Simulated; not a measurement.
# GeN (doublet): PBE, BLYP, r2SCAN, B97M-V, PBE0, B3LYP, wB97M-V over vertical spin and charge gaps, def2-QZVPP

Aim: run GeN (doublet) with these functionals over vertical spin and charge gaps, and hold them against the top wave-function level at the same points.

Method: def2-QZVPP, all electrons in the functionals; program: unnamed code, Gaussian basis.

To be run: PBE, BLYP, r2SCAN, B97M-V, PBE0, B3LYP, wB97M-V, at charge 0, doublet; charge 0, quartet; charge 1, singlet; charge 1, triplet.

8 further runs of the same task are left out: 8 set aside as unsound or not needed. Runs told in other sessions of the task aren't counted.

## Step 1: What is computed

The geometry is a PBE0/def2-TZVP stationary point (not a proven minimum). No spin-orbit coupling is included. The filled d shell of Ge may be among the frozen orbitals whatever the setting's name suggests.

2 atoms, charge 0, spin multiplicity 2.

Atoms are counted from 1 here; the program's logs count them from 0.

Bond lengths: Ge1–N2 1.739 Å.

No dispersion term is added; B97M-V, wB97M-V hold VV10 nonlocal correlation. B3LYP takes the VWN-RPA correlation.

The geometry shown and the zero of energy belong to the point charge 0, doublet. The yardstick, RCCSD(T), and other wave-function levels (R restricted, U unrestricted, valence and pair active spaces) come from earlier runs.

## Step 2: PBE, charge 0, doublet

in.yaml

```yaml
crystal:
  periodic: [false, false, false]
  atoms:
    - {symbol: Ge, position_ang: [0.000000, 0.000000, 0.000000]}
    - {symbol: N, position_ang: [0.000000, 0.000000, 1.738805]}
basis:
  gaussian: {orbitals: "def2-QZVPP.json"}
magnetization: {spin_polarized: true, initial_magnetization: 1}
hamiltonian: {xc: {name: PBE}}
output: {orbitals: {seedname: orbitals}}
```

Run with:

```
dft run in.yaml --threads 1 --pin off --events-out ev --progress --plain --max-ram 2393MiB
```

The program printed:

```text
Functional definition: PBE
  name "PBE"
  cite "Perdew, Burke & Ernzerhof, Phys. Rev. Lett. 77, 3865 (1996) doi:10.1103/PhysRevLett.77.3865"
  parent pbe
  parameter kappa = 0.804
  parameter beta = 0.06672455060314922
  exchange = pbe_x(kappa = kappa, mu = beta*pi^2/3)
  correlation = pbe_c(beta = beta)
672 factors; their error is unknown
mean field evaluation 1: about -57973.6623 eV, gradient 7.1e1 eV
mean field evaluation 2: about -57781.2865 eV, gradient 1.5e2 eV
mean field evaluation 4: about -57994.6548 eV, gradient 2.4e1 eV
mean field evaluation 8: about -57996.7580 eV, gradient 1.8e-1 eV
mean field evaluation 16: about -57996.7508 eV, gradient 1.4e-3 eV
mean field evaluation 32: about -57996.6689 eV, gradient 9.8e-4 eV
mean field -57996.75084218 eV, -2131.3412818405 hartree, gradient 7.3e-6 eV, S^2 0.766314; 4 other end points of the search recorded, 0 dependent functions left out
reference -57996.75087174 eV, -2131.3412829267 hartree; 20, 19 occupied and 126, 127 virtual orbitals, 672 factors
Total energy: -57996.75087174 eV, -2131.3412829267 hartree
```

It took 6 s on 1 thread of Intel Xeon 6975P-C, shared host; peak memory 0.27 GiB.

From the report: ⟨S²⟩ of the determinant 0.766 (pure doublet: 0.75).

## Step 3: PBE, charge 0, quartet

in.yaml: that of step 2 with these lines changed.

```diff
@@ -7,3 +7,3 @@
   gaussian: {orbitals: "def2-QZVPP.json"}
-magnetization: {spin_polarized: true, initial_magnetization: 1}
+magnetization: {spin_polarized: true, initial_magnetization: 3}
 hamiltonian: {xc: {name: PBE}}
```

Same command.

The program printed, shortened:

```text
Functional definition: PBE
  name "PBE"
  cite "Perdew, Burke & Ernzerhof, Phys. Rev. Lett. 77, 3865 (1996) doi:10.1103/PhysRevLett.77.3865"
  parent pbe
[...]
672 factors; their error is unknown
[...]
mean field -57994.13062701 eV, -2131.2449907090 hartree, gradient 8.4e-6 eV, S^2 3.758876; 12 other end points of the search recorded, 0 dependent functions left out
reference -57994.13065936 eV, -2131.2449918977 hartree; 21, 18 occupied and 125, 128 virtual orbitals, 672 factors
Total energy: -57994.13065936 eV, -2131.2449918977 hartree
```

Run time: 10 s. Hardware: 1 thread of Intel Xeon 6975P-C, shared host; peak memory 0.29 GiB.

From the report: ⟨S²⟩ of the determinant 3.759 (pure quartet: 3.75).

From charge 0, doublet: +2.620 eV.

## Step 4: PBE, charge 1, singlet

in.yaml: that of step 3 with these lines changed.

```diff
@@ -7,3 +7,4 @@
   gaussian: {orbitals: "def2-QZVPP.json"}
-magnetization: {spin_polarized: true, initial_magnetization: 3}
+total_charge: 1
+magnetization: {spin_polarized: true, initial_magnetization: 0}
 hamiltonian: {xc: {name: PBE}}
```

Same command.

The program printed, shortened:

```text
Functional definition: PBE
  name "PBE"
  cite "Perdew, Burke & Ernzerhof, Phys. Rev. Lett. 77, 3865 (1996) doi:10.1103/PhysRevLett.77.3865"
  parent pbe
[...]
672 factors; their error is unknown
[...]
mean field -57986.60112535 eV, -2130.9682866265 hartree, gradient 7.4e-6 eV, S^2 1.007687; 18 other end points of the search recorded, 0 dependent functions left out
reference -57986.60115857 eV, -2130.9682878476 hartree; 19, 19 occupied and 127, 127 virtual orbitals, 672 factors
Total energy: -57986.60115857 eV, -2130.9682878476 hartree
```

Run time: 20 s. Hardware: 1 thread of Intel Xeon 6975P-C, shared host; peak memory 0.29 GiB.

From the report: ⟨S²⟩ of the determinant 1.008 (pure singlet: 0.00). The determinant of PBE (⟨S²⟩ 1.01) is far from a pure spin state, so its energy mixes those of several spin states; that is harmless only where they are near-degenerate.

From charge 0, doublet: +10.150 eV.

## Step 5: PBE, charge 1, triplet

in.yaml: that of step 4 with these lines changed.

```diff
@@ -8,3 +8,3 @@
 total_charge: 1
-magnetization: {spin_polarized: true, initial_magnetization: 0}
+magnetization: {spin_polarized: true, initial_magnetization: 2}
 hamiltonian: {xc: {name: PBE}}
```

Same command.

The program printed:

```text
Functional definition: PBE
  name "PBE"
  cite "Perdew, Burke & Ernzerhof, Phys. Rev. Lett. 77, 3865 (1996) doi:10.1103/PhysRevLett.77.3865"
  parent pbe
  parameter kappa = 0.804
  parameter beta = 0.06672455060314922
  exchange = pbe_x(kappa = kappa, mu = beta*pi^2/3)
  correlation = pbe_c(beta = beta)
672 factors; their error is unknown
mean field evaluation 1: about -57957.3931 eV, gradient 7.8e1 eV
mean field evaluation 2: about -57776.2929 eV, gradient 1.4e2 eV
mean field evaluation 4: about -57983.6450 eV, gradient 2.7e1 eV
mean field evaluation 8: about -57986.9806 eV, gradient 2.1e-1 eV
mean field evaluation 16: about -57986.9725 eV, gradient 1.1e-4 eV
mean field evaluation 32: about -57986.9725 eV, gradient 1.6e-3 eV
mean field evaluation 64: about -57986.7929 eV, gradient 5.3e0 eV
mean field -57986.97252800 eV, -2130.9819354224 hartree, gradient 8.4e-6 eV, S^2 2.014848; 6 other end points of the search recorded, 0 dependent functions left out
reference -57986.97256151 eV, -2130.9819366539 hartree; 20, 18 occupied and 126, 128 virtual orbitals, 672 factors
Total energy: -57986.97256151 eV, -2130.9819366539 hartree
```

Wall time 6.5 s (1 thread of Intel Xeon 6975P-C, shared host); peak memory 0.26 GiB.

From the report: ⟨S²⟩ of the determinant 2.015 (pure triplet: 2.00).

From charge 0, doublet: +9.778 eV.

## Step 6: BLYP, charge 0, doublet

in.yaml

```yaml
crystal:
  periodic: [false, false, false]
  atoms:
    - {symbol: Ge, position_ang: [0.000000, 0.000000, 0.000000]}
    - {symbol: N, position_ang: [0.000000, 0.000000, 1.738805]}
basis:
  gaussian: {orbitals: "def2-QZVPP.json"}
magnetization: {spin_polarized: true, initial_magnetization: 1}
hamiltonian: {xc: {name: BLYP}}
```

The command is unchanged.

The program printed, shortened:

```text
Functional definition: BLYP
  name "BLYP"
  cite "Becke, Phys. Rev. A 38, 3098 (1988) doi:10.1103/PhysRevA.38.3098"
  cite "Lee, Yang & Parr, Phys. Rev. B 37, 785 (1988) doi:10.1103/PhysRevB.37.785"
[...]
672 factors; their error is unknown
[...]
mean field -58008.68875890 eV, -2131.7799921883 hartree, gradient 6.2e-6 eV, S^2 0.765078; 8 other end points of the search recorded, 0 dependent functions left out
reference -58008.68899565 eV, -2131.7800008884 hartree; 20, 19 occupied and 126, 127 virtual orbitals, 672 factors
Total energy: -58008.68899565 eV, -2131.7800008884 hartree
```

Run time: 8.5 s. Hardware: 1 thread of Intel Xeon 6975P-C, shared host; peak memory 0.27 GiB.

From the report: ⟨S²⟩ of the determinant 0.765 (pure doublet: 0.75).

## Step 7: BLYP, charge 0, quartet

in.yaml: that of step 6 with these lines changed.

```diff
@@ -7,3 +7,3 @@
   gaussian: {orbitals: "def2-QZVPP.json"}
-magnetization: {spin_polarized: true, initial_magnetization: 1}
+magnetization: {spin_polarized: true, initial_magnetization: 3}
 hamiltonian: {xc: {name: BLYP}}
```

Launched as before.

The program printed, shortened:

```text
Functional definition: BLYP
  name "BLYP"
  cite "Becke, Phys. Rev. A 38, 3098 (1988) doi:10.1103/PhysRevA.38.3098"
  cite "Lee, Yang & Parr, Phys. Rev. B 37, 785 (1988) doi:10.1103/PhysRevB.37.785"
[...]
672 factors; their error is unknown
[...]
mean field -58005.96210559 eV, -2131.6797895271 hartree, gradient 2.7e-6 eV, S^2 3.760183; 11 other end points of the search recorded, 0 dependent functions left out
reference -58005.96234654 eV, -2131.6797983819 hartree; 21, 18 occupied and 125, 128 virtual orbitals, 672 factors
Total energy: -58005.96234654 eV, -2131.6797983819 hartree
```

Wall time 11 s (1 thread of Intel Xeon 6975P-C, shared host); peak memory 0.29 GiB.

From the report: ⟨S²⟩ of the determinant 3.760 (pure quartet: 3.75).

From charge 0, doublet: +2.727 eV.

## Step 8: BLYP, charge 1, singlet

in.yaml: that of step 7 with these lines changed.

```diff
@@ -7,3 +7,4 @@
   gaussian: {orbitals: "def2-QZVPP.json"}
-magnetization: {spin_polarized: true, initial_magnetization: 3}
+total_charge: 1
+magnetization: {spin_polarized: true, initial_magnetization: 0}
 hamiltonian: {xc: {name: BLYP}}
```

The command is unchanged.

The program printed, shortened:

```text
Functional definition: BLYP
  name "BLYP"
  cite "Becke, Phys. Rev. A 38, 3098 (1988) doi:10.1103/PhysRevA.38.3098"
  cite "Lee, Yang & Parr, Phys. Rev. B 37, 785 (1988) doi:10.1103/PhysRevB.37.785"
[...]
672 factors; their error is unknown
[...]
mean field -57998.64503999 eV, -2131.4108923259 hartree, gradient 6.1e-6 eV, S^2 1.005963; 16 other end points of the search recorded, 0 dependent functions left out
reference -57998.64528466 eV, -2131.4109013174 hartree; 19, 19 occupied and 127, 127 virtual orbitals, 672 factors
Total energy: -57998.64528466 eV, -2131.4109013174 hartree
```

It took 31 s on 1 thread of Intel Xeon 6975P-C, shared host; peak memory 0.29 GiB.

From the report: ⟨S²⟩ of the determinant 1.006 (pure singlet: 0.00). The determinant of BLYP (⟨S²⟩ 1.01) is far from a pure spin state, so its energy mixes those of several spin states; that is harmless only where they are near-degenerate.

From charge 0, doublet: +10.044 eV.

## Step 9: BLYP, charge 1, triplet

in.yaml: that of step 8 with these lines changed.

```diff
@@ -8,3 +8,3 @@
 total_charge: 1
-magnetization: {spin_polarized: true, initial_magnetization: 0}
+magnetization: {spin_polarized: true, initial_magnetization: 2}
 hamiltonian: {xc: {name: BLYP}}
```

Same command.

The program printed, shortened:

```text
Functional definition: BLYP
  name "BLYP"
  cite "Becke, Phys. Rev. A 38, 3098 (1988) doi:10.1103/PhysRevA.38.3098"
  cite "Lee, Yang & Parr, Phys. Rev. B 37, 785 (1988) doi:10.1103/PhysRevB.37.785"
[...]
672 factors; their error is unknown
[...]
mean field -57998.99578578 eV, -2131.4237819962 hartree, gradient 8.0e-6 eV, S^2 2.014340; 6 other end points of the search recorded, 0 dependent functions left out
reference -57998.99603114 eV, -2131.4237910128 hartree; 20, 18 occupied and 126, 128 virtual orbitals, 672 factors
Total energy: -57998.99603114 eV, -2131.4237910128 hartree
```

Wall time 6.5 s (1 thread of Intel Xeon 6975P-C, shared host); peak memory 0.27 GiB.

From the report: ⟨S²⟩ of the determinant 2.014 (pure triplet: 2.00).

From charge 0, doublet: +9.693 eV.

## Step 10: r2SCAN, charge 0, doublet

in.yaml

```yaml
crystal:
  periodic: [false, false, false]
  atoms:
    - {symbol: Ge, position_ang: [0.000000, 0.000000, 0.000000]}
    - {symbol: N, position_ang: [0.000000, 0.000000, 1.738805]}
basis:
  gaussian: {orbitals: "def2-QZVPP.json"}
magnetization: {spin_polarized: true, initial_magnetization: 1}
hamiltonian: {xc: {name: r2SCAN}}
```

The command is unchanged.

The program printed, shortened:

```text
Functional definition: r2SCAN
  name "r2SCAN"
  cite "Furness, Kaplan, Ning, Perdew & Sun, J. Phys. Chem. Lett. 11, 8208 (2020) doi:10.1021/acs.jpclett.0c02405"
  cite "Furness, Kaplan, Ning, Perdew & Sun, J. Phys. Chem. Lett. 11, 9248 (2020) doi:10.1021/acs.jpclett.0c03077"
  parent r2scan
[...]
672 factors; their error is unknown
[...]
mean field -58005.59639119 eV, -2131.6663497709 hartree, gradient 2.2e-6 eV, S^2 0.793047; 10 other end points of the search recorded, 0 dependent functions left out
reference -58005.59640350 eV, -2131.6663502231 hartree; 20, 19 occupied and 126, 127 virtual orbitals, 672 factors
Total energy: -58005.59640350 eV, -2131.6663502231 hartree
```

Run time: 22 s. Hardware: 1 thread of Intel Xeon 6975P-C, shared host; peak memory 0.3 GiB.

From the report: ⟨S²⟩ of the determinant 0.793 (pure doublet: 0.75).

## Step 11: r2SCAN, charge 0, quartet

in.yaml: that of step 10 with these lines changed.

```diff
@@ -7,3 +7,3 @@
   gaussian: {orbitals: "def2-QZVPP.json"}
-magnetization: {spin_polarized: true, initial_magnetization: 1}
+magnetization: {spin_polarized: true, initial_magnetization: 3}
 hamiltonian: {xc: {name: r2SCAN}}
```

The command is unchanged.

The program printed, shortened:

```text
Functional definition: r2SCAN
  name "r2SCAN"
  cite "Furness, Kaplan, Ning, Perdew & Sun, J. Phys. Chem. Lett. 11, 8208 (2020) doi:10.1021/acs.jpclett.0c02405"
  cite "Furness, Kaplan, Ning, Perdew & Sun, J. Phys. Chem. Lett. 11, 9248 (2020) doi:10.1021/acs.jpclett.0c03077"
  parent r2scan
[...]
672 factors; their error is unknown
[...]
mean field -58003.20904786 eV, -2131.5786165215 hartree, gradient 1.2e-5 eV, S^2 3.781669; 12 other end points of the search recorded, 0 dependent functions left out
reference -58003.20906098 eV, -2131.5786170039 hartree; 21, 18 occupied and 125, 128 virtual orbitals, 672 factors
Total energy: -58003.20906098 eV, -2131.5786170039 hartree
```

Wall time 25 s (1 thread of Intel Xeon 6975P-C, shared host); peak memory 0.33 GiB.

From the report: ⟨S²⟩ of the determinant 3.782 (pure quartet: 3.75).

From charge 0, doublet: +2.387 eV.

## Step 12: r2SCAN, charge 1, singlet

in.yaml: that of step 11 with these lines changed.

```diff
@@ -7,3 +7,4 @@
   gaussian: {orbitals: "def2-QZVPP.json"}
-magnetization: {spin_polarized: true, initial_magnetization: 3}
+total_charge: 1
+magnetization: {spin_polarized: true, initial_magnetization: 0}
 hamiltonian: {xc: {name: r2SCAN}}
```

Same command.

The program printed, shortened:

```text
Functional definition: r2SCAN
  name "r2SCAN"
  cite "Furness, Kaplan, Ning, Perdew & Sun, J. Phys. Chem. Lett. 11, 8208 (2020) doi:10.1021/acs.jpclett.0c02405"
  cite "Furness, Kaplan, Ning, Perdew & Sun, J. Phys. Chem. Lett. 11, 9248 (2020) doi:10.1021/acs.jpclett.0c03077"
  parent r2scan
[...]
672 factors; their error is unknown
[...]
mean field -57995.51919846 eV, -2131.2960197685 hartree, gradient 1.5e-6 eV, S^2 1.016067; 16 other end points of the search recorded, 0 dependent functions left out
reference -57995.51921092 eV, -2131.2960202265 hartree; 19, 19 occupied and 127, 127 virtual orbitals, 672 factors
Total energy: -57995.51921092 eV, -2131.2960202265 hartree
```

It took 67 s on 1 thread of Intel Xeon 6975P-C, shared host; peak memory 0.33 GiB.

From the report: ⟨S²⟩ of the determinant 1.016 (pure singlet: 0.00). The determinant of r2SCAN (⟨S²⟩ 1.02) is far from a pure spin state, so its energy mixes those of several spin states; that is harmless only where they are near-degenerate.

From charge 0, doublet: +10.077 eV.

## Step 13: r2SCAN, charge 1, triplet

in.yaml: that of step 12 with these lines changed.

```diff
@@ -8,3 +8,3 @@
 total_charge: 1
-magnetization: {spin_polarized: true, initial_magnetization: 0}
+magnetization: {spin_polarized: true, initial_magnetization: 2}
 hamiltonian: {xc: {name: r2SCAN}}
```

The command is unchanged.

The program printed, shortened:

```text
Functional definition: r2SCAN
  name "r2SCAN"
  cite "Furness, Kaplan, Ning, Perdew & Sun, J. Phys. Chem. Lett. 11, 8208 (2020) doi:10.1021/acs.jpclett.0c02405"
  cite "Furness, Kaplan, Ning, Perdew & Sun, J. Phys. Chem. Lett. 11, 9248 (2020) doi:10.1021/acs.jpclett.0c03077"
  parent r2scan
[...]
672 factors; their error is unknown
[...]
mean field -57995.88108295 eV, -2131.3093187785 hartree, gradient 4.2e-6 eV, S^2 2.044795; 6 other end points of the search recorded, 0 dependent functions left out
reference -57995.88109550 eV, -2131.3093192394 hartree; 20, 18 occupied and 126, 128 virtual orbitals, 672 factors
Total energy: -57995.88109550 eV, -2131.3093192394 hartree
```

Run time: 17 s. Hardware: 1 thread of Intel Xeon 6975P-C, shared host; peak memory 0.3 GiB.

From the report: ⟨S²⟩ of the determinant 2.045 (pure triplet: 2.00).

From charge 0, doublet: +9.715 eV.

## Step 14: B97M-V, charge 0, doublet

in.yaml

```yaml
crystal:
  periodic: [false, false, false]
  atoms:
    - {symbol: Ge, position_ang: [0.000000, 0.000000, 0.000000]}
    - {symbol: N, position_ang: [0.000000, 0.000000, 1.738805]}
basis:
  gaussian: {orbitals: "def2-QZVPP.json"}
magnetization: {spin_polarized: true, initial_magnetization: 1}
hamiltonian: {xc: {name: B97M-V}}
```

Launched as before.

The program printed, shortened:

```text
Functional definition: B97M-V
  name "B97M-V"
  cite "Mardirossian & Head-Gordon, J. Chem. Phys. 142, 074111 (2015) doi:10.1063/1.4907719"
  cite "Becke, J. Chem. Phys. 107, 8554 (1997) doi:10.1063/1.475007"
  cite "Vydrov & Van Voorhis, J. Chem. Phys. 133, 244103 (2010) doi:10.1063/1.3521275"
  # Of w^i u^j: cxij and so on, Table III.
[...]
  gx(w, u) = cx00 + cx01*u + cx02*u^2 + (cx10 + cx11*u)*w
  gss(w, u) = css00 + css02*u^2 + css10*w + (css32*w^3 + css42*w^4)*u^2
  gos(w, u) = cos00 + cos01*u + cos03*u^3 + cos10*w + cos32*w^3*u^2
[...]
      + integral(e_c_pw_mod_opposite_spin*gos(b97_w_opposite, b97_u_opposite)) + vv10(b, c)
672 factors; their error is unknown
[...]
mean field -57995.67464246 eV, -2131.3017322303 hartree, gradient 8.0e-7 eV, S^2 0.764367; 7 other end points of the search recorded, 0 dependent functions left out
reference -57995.67468478 eV, -2131.3017337853 hartree; 20, 19 occupied and 126, 127 virtual orbitals, 672 factors
Total energy: -57995.67468478 eV, -2131.3017337853 hartree
```

Run time: 39 s. Hardware: 1 thread of Intel Xeon 6975P-C, shared host; peak memory 0.35 GiB.

From the report: ⟨S²⟩ of the determinant 0.764 (pure doublet: 0.75).

## Step 15: B97M-V, charge 0, quartet

in.yaml: that of step 14 with these lines changed.

```diff
@@ -7,3 +7,3 @@
   gaussian: {orbitals: "def2-QZVPP.json"}
-magnetization: {spin_polarized: true, initial_magnetization: 1}
+magnetization: {spin_polarized: true, initial_magnetization: 3}
 hamiltonian: {xc: {name: B97M-V}}
```

Same command.

The program printed, shortened:

```text
Functional definition: B97M-V
  name "B97M-V"
  cite "Mardirossian & Head-Gordon, J. Chem. Phys. 142, 074111 (2015) doi:10.1063/1.4907719"
  cite "Becke, J. Chem. Phys. 107, 8554 (1997) doi:10.1063/1.475007"
  cite "Vydrov & Van Voorhis, J. Chem. Phys. 133, 244103 (2010) doi:10.1063/1.3521275"
  # Of w^i u^j: cxij and so on, Table III.
[...]
  gx(w, u) = cx00 + cx01*u + cx02*u^2 + (cx10 + cx11*u)*w
  gss(w, u) = css00 + css02*u^2 + css10*w + (css32*w^3 + css42*w^4)*u^2
  gos(w, u) = cos00 + cos01*u + cos03*u^3 + cos10*w + cos32*w^3*u^2
[...]
      + integral(e_c_pw_mod_opposite_spin*gos(b97_w_opposite, b97_u_opposite)) + vv10(b, c)
672 factors; their error is unknown
[...]
mean field -57993.19242756 eV, -2131.2105125151 hartree, gradient 5.7e-6 eV, S^2 3.770078; 11 other end points of the search recorded, 0 dependent functions left out
reference -57993.19247210 eV, -2131.2105141520 hartree; 21, 18 occupied and 125, 128 virtual orbitals, 672 factors
Total energy: -57993.19247210 eV, -2131.2105141520 hartree
```

Run time: 32 s. Hardware: 1 thread of Intel Xeon 6975P-C, shared host; peak memory 0.37 GiB.

From the report: ⟨S²⟩ of the determinant 3.770 (pure quartet: 3.75).

From charge 0, doublet: +2.482 eV.

## Step 16: B97M-V, charge 1, singlet

in.yaml: that of step 15 with these lines changed.

```diff
@@ -7,3 +7,4 @@
   gaussian: {orbitals: "def2-QZVPP.json"}
-magnetization: {spin_polarized: true, initial_magnetization: 3}
+total_charge: 1
+magnetization: {spin_polarized: true, initial_magnetization: 0}
 hamiltonian: {xc: {name: B97M-V}}
```

The command is unchanged.

The program printed, shortened:

```text
Functional definition: B97M-V
  name "B97M-V"
  cite "Mardirossian & Head-Gordon, J. Chem. Phys. 142, 074111 (2015) doi:10.1063/1.4907719"
  cite "Becke, J. Chem. Phys. 107, 8554 (1997) doi:10.1063/1.475007"
  cite "Vydrov & Van Voorhis, J. Chem. Phys. 133, 244103 (2010) doi:10.1063/1.3521275"
  # Of w^i u^j: cxij and so on, Table III.
[...]
  gx(w, u) = cx00 + cx01*u + cx02*u^2 + (cx10 + cx11*u)*w
  gss(w, u) = css00 + css02*u^2 + css10*w + (css32*w^3 + css42*w^4)*u^2
  gos(w, u) = cos00 + cos01*u + cos03*u^3 + cos10*w + cos32*w^3*u^2
[...]
      + integral(e_c_pw_mod_opposite_spin*gos(b97_w_opposite, b97_u_opposite)) + vv10(b, c)
672 factors; their error is unknown
[...]
mean field -57985.59196845 eV, -2130.9312007945 hartree, gradient 4.4e-6 eV, S^2 1.010251; 15 other end points of the search recorded, 0 dependent functions left out
reference -57985.59201687 eV, -2130.9312025740 hartree; 19, 19 occupied and 127, 127 virtual orbitals, 672 factors
Total energy: -57985.59201687 eV, -2130.9312025740 hartree
```

Run time: 84 s. Hardware: 1 thread of Intel Xeon 6975P-C, shared host; peak memory 0.38 GiB.

From the report: ⟨S²⟩ of the determinant 1.010 (pure singlet: 0.00). The determinant of B97M-V (⟨S²⟩ 1.01) is far from a pure spin state, so its energy mixes those of several spin states; that is harmless only where they are near-degenerate.

From charge 0, doublet: +10.083 eV.

(Part 1 of 2 ends here.)
